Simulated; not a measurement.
# VSi3O8: which magnetic state does the SCF reach?, part 2 of 2

How much does the result for VSi3O8 depend on the starting moments? The same cell is run from several starts. System: VSi3O8, a small unrelaxed supercell with one substitutional d or f atom; the cell holds 12 atoms. One Si of COD entry 1544731 is replaced by V, with no charge compensation.

DFT PBE, PAW, plane waves, scalar-relativistic. Earlier steps stand in the parts before.

## 8. Moments + scaled by 0.5, plain SCF

input.yaml

```yaml
crystal:
  lattice:
    - [4.1797, 0.0, 0.0]
    - [0.0, 4.1797, 0.0]
    - [0.0, 0.0, 5.3338]
  atoms:
    - { symbol: Si, position: [0.99502992, 0.00278427, 0.0069848] }
    - { symbol: Si, position: [0.01313005, 0.99556718, 0.50224566] }
    - { symbol: Si, position: [0.51156642, 0.50911406, 0.24159226] }
    - { symbol: V, position: [0.50900551, 0.48905081, 0.73619625], spin: 1.0 }
    - { symbol: O, position: [0.31045152, 0.30426435, 0.99903787] }
    - { symbol: O, position: [0.3308373, 0.2975008, 0.51564739] }
    - { symbol: O, position: [0.18682928, 0.79761416, 0.24692649] }
    - { symbol: O, position: [0.18309275, 0.79879774, 0.75293723] }
    - { symbol: O, position: [0.70189905, 0.70170915, 0.0003857] }
    - { symbol: O, position: [0.71247291, 0.6775073, 0.4940049] }
    - { symbol: O, position: [0.80769882, 0.19414761, 0.24266969] }
    - { symbol: O, position: [0.80269747, 0.19175124, 0.74352203] }
magnetization:
  spin_polarized: true
hamiltonian:
  xc: pbe
  pseudopotentials: { kind: paw }
basis:
  ecutwfc: 420
kpoints:
  mp_grid: { grid: [3, 3, 2] }
scf:
  occupations: { method: fermi_dirac, width: 0.01 }
  lower_state_search: "off"
output:
  forces: true
  stress: true
```

Command:

```
$ dft run input.yaml --threads 4 --pin off --max-ram 9216MiB --backend cpu --events-out ev --progress --plain --runs-dir out
```

Output, cut to the lines that bear on the results:

```text
[... 25 lines as in an earlier run ...]
Starting moments: Σ|m| = 1 μB on 1 of 12 sites
[... 2 lines as in an earlier run ...]
SCF iter   1: F=—  HF=-9373.643277 eV  |F-HF|=—  |Δ(HF+E_count)|=         —  Δρ=8.13e-2 (↑8.13e-2 ↓7.74e-2)  dr2=3.32e1  dr2_m=1.63e-1  M=1.000 μB ∫|m|=1.228 μB  β_m=1.00  ethr=3.10e-3  ⟨swp⟩=6.7  Hψ=4196  notcnv=0  defer=14
[...]
[... 1 line as in an earlier run ...]
[...]
spin-set hold released at iteration 14 (site moments contracting): the magnetisation degrees of freedom join the quasi-Newton model from the next iteration; the mixer history was flushed
[...]
SCF iter  18: F=-9366.537448 eV  HF=-9366.537448 eV  |F-HF|=5.04e-8  |Δ(HF+E_count)|=   1.10e-8  Δρ=3.96e-6 (↑3.66e-6 ↓3.96e-6)  dr2=5.23e-8  dr2_m=2.86e-10  M=1.000 μB ∫|m|=1.127 μB  ethr=2.59e-11  ⟨swp⟩=2.0  Hψ=2931  notcnv=0
[...]
this state was not tested for a lower state beside it, because too few of the mixer's solves of this state at the end of the SCF gave a reading for the test (the SCF was short, the solves that were read can be of a state that the SCF has left, the mixer's history had been emptied shortly [...]
SCF converged after 18 iterations
Magnetization: 1.0000 μB (37.0000 up, 36.0000 down)
Absolute magnetization: 1.1244 μB (∫|ρ↑−ρ↓|, with the PAW one-centre terms)
Spin contamination: 0.0036 ħ² per cell (⟨S²⟩ above its minimum at these occupations)
[...]
Free energy (F): -9366.537448 eV
[...]
E sigma→0 (E₀):  -9366.537448 eV
Entropy (-TS):   -0.000001 eV (-0.000 meV/atom)
Fermi energy:    13.669941 eV
[... 34 lines left out: energy terms, forces, stress ...]
```

Wall time 5.1 s (4 threads of Arm Neoverse V2, shared host); peak memory 0.4 GiB.

The run ends in the same state as step 2 (ferromagnetic); it took 18 iterations.

## 9. Usual moment, Broyden mixing, no switch to direct minimisation

input.yaml, as its differences from that of step 8:

```diff
@@ -9,3 +9,3 @@
     - { symbol: Si, position: [0.51156642, 0.50911406, 0.24159226] }
-    - { symbol: V, position: [0.50900551, 0.48905081, 0.73619625], spin: 1.0 }
+    - { symbol: V, position: [0.50900551, 0.48905081, 0.73619625], spin: 2.0 }
     - { symbol: O, position: [0.31045152, 0.30426435, 0.99903787] }
@@ -30,2 +30,4 @@
   lower_state_search: "off"
+  algorithm: density_mixing
+  mixing: { algorithm: broyden, beta: 0.3 }
 output:
```

Command:

```
$ dft run input.yaml --threads 4 --pin off --max-ram 9216MiB --backend cpu --events-out ev --progress --plain --runs-dir out
```

Output, cut to the lines that bear on the results:

```text
[... 25 lines as in an earlier run ...]
Starting moments: Σ|m| = 2 μB on 1 of 12 sites
[... 2 lines as in an earlier run ...]
SCF iter   1: F=—  HF=-9373.455473 eV  |F-HF|=—  |Δ(HF+E_count)|=         —  Δρ=9.63e-2 (↑6.59e-2 ↓9.63e-2)  dr2=3.34e1  dr2_m=5.74e-1  M=1.000 μB ∫|m|=1.651 μB  β_m=0.30  ethr=3.10e-3  ⟨swp⟩=6.5  Hψ=4232  notcnv=0  defer=31
[... 2 lines as in an earlier run ...]
[...]
spin-set hold released at iteration 7 (site moments contracting): the magnetisation degrees of freedom join the quasi-Newton model from the next iteration; the mixer history was flushed
[...]
SCF iter  16: F=-9366.537448 eV  HF=-9366.537448 eV  |F-HF|=1.59e-8  |Δ(HF+E_count)|=   1.74e-7  Δρ=2.07e-6 (↑2.07e-6 ↓1.48e-6)  dr2=4.65e-9  dr2_m=5.77e-10  M=1.000 μB ∫|m|=1.127 μB  ethr=7.36e-11  ⟨swp⟩=3.6  Hψ=2603  notcnv=0
[...]
this state was not tested for a lower state beside it, because the mixer in use, unlike msr1, does not test its closes by its own steps (another_mixer; see scf.mixing.algorithm and scf.lower_state_search)
SCF converged after 16 iterations
Magnetization: 1.0000 μB (37.0000 up, 36.0000 down)
Absolute magnetization: 1.1244 μB (∫|ρ↑−ρ↓|, with the PAW one-centre terms)
Spin contamination: 0.0036 ħ² per cell (⟨S²⟩ above its minimum at these occupations)
[...]
Free energy (F): -9366.537448 eV
[...]
E sigma→0 (E₀):  -9366.537448 eV
Entropy (-TS):   -0.000001 eV (-0.000 meV/atom)
Fermi energy:    13.670063 eV
[... 34 lines left out: energy terms, forces, stress ...]
```

It took 4.6 s on 4 threads of Arm Neoverse V2, shared host; peak memory 0.4 GiB.

Nothing new: the 16 iterations lead to the state found in step 2 (ferromagnetic).

## 10. All ends together

| step | iterations | state | moments of V4 (μB) | total (μB) | gap (eV) | pressure (GPa) | above lowest (meV/atom) |
| --- | --- | --- | --- | --- | --- | --- | --- |
| 2 | 14 | 1 | 0.61 | 1.00 | 0.21 | 41.4 | 0.0 |
| 3 | 7 | 2 | 0.00 | 0.00 | none | 40.9 | 14.5 |
| 4 | 15 | 1 | 0.61 | 1.00 | 0.21 | 41.4 | 0.0 |
| 5 | 12 | 1 | 0.61 | 1.00 | 0.21 | 41.4 | 0.0 |
| 6 | 14 | 1 | 0.61 | 1.00 | 0.21 | 41.4 | 0.0 |
| 7 | 12 | 1 | 0.61 | 1.00 | 0.21 | 41.4 | 0.0 |
| 8 | 18 | 1 | 0.61 | 1.00 | 0.21 | 41.4 | 0.0 |
| 9 | 16 | 1 | 0.61 | 1.00 | 0.21 | 41.4 | 0.0 |

States are numbered from the lowest. Starts by step: 2 usual moment, plain SCF; 3 no spin polarisation; 4 spin on, no moments given (the program may seed its own), plain SCF; 5 usual moment, default search for lower states; 6 usual moment scaled by 0.1, plain SCF; 7 the moments typed in its input, standard search for lower states; 8 moments + scaled by 0.5, plain SCF; 9 usual moment, Broyden mixing, no switch to direct minimisation.

The 8 runs of this session took 37 s in all, from 1.3 s to 6 s each.

Decimal logarithm of the largest residual (eV) by iteration, counted through all cycles of a run (7 of the 8 runs):

| iteration | step 2 | step 3 | step 4 | step 5 | step 6 | step 7 | step 8 |
| --- | --- | --- | --- | --- | --- | --- | --- |
| 1 | 1.5 | -1.1 | 1.5 | 1.3 | 1.5 | 1.3 | 1.5 |
| 2 | 0.8 | -1.6 | 0.8 | 0.9 | 0.8 | 0.9 | 0.8 |
| 3 | 0.2 | -3.3 | 0.2 | -0.1 | 0.2 | -0.1 | 0.2 |
| 4 | -0.6 | -4.3 | -0.1 | -1.3 | -0.6 | -1.3 | -0.6 |
| 5 | -1.0 | -5.5 | -0.6 | -1.7 | -1.5 | -1.7 | -1.2 |
| 6 | -1.2 | -6.3 | -1.0 | -2.5 | -1.9 | -2.5 | -2.0 |
| 7 | -1.5 | -7.5 | -1.1 | -3.3 | -2.2 | -3.3 | -2.4 |
| 9 | -2.1 | - | -3.6 | -5.0 | -3.5 | -5.0 | -3.7 |
| 10 | -4.5 | - | -4.3 | -6.3 | -4.5 | -6.3 | -4.8 |
| 12 | -6.1 | - | -6.0 | -7.8 | -5.7 | -7.8 | -5.0 |
| 13 | -6.8 | - | -6.7 | - | -6.7 | - | -5.2 |
| 15 | - | - | -8.3 | - | - | - | -5.5 |
| 16 | - | - | - | - | - | - | -6.9 |
| 18 | - | - | - | - | - | - | -7.3 |

## 11. Summary of results

The summary covers parts 1 to 2.

```
         quantity                                                      value
  distinct states                                    2 from 8 converged runs
     lowest state                                              ferromagnetic
      its moments                                                 V4 0.61 μB
     total moment                                           1.00 μB per cell
gap on the k-mesh                                                    0.21 eV
         pressure                                                   41.4 GPa
    largest force                                                10.866 eV/Å
       next state  non-magnetic (no spin polarisation), 14.5 meV/atom higher
```

What this shows: 8 runs converged, to 2 different states. Switching spin polarisation off costs 14.5 meV/atom in free energy, smearing entropy included. The search isn't exhaustive: larger magnetic cells and non-collinear orders weren't tried. The cell holds one magnetic atom, so no order but the parallel one can form in it. The mesh is coarse, so energy differences (and at times their sign) aren't converged.
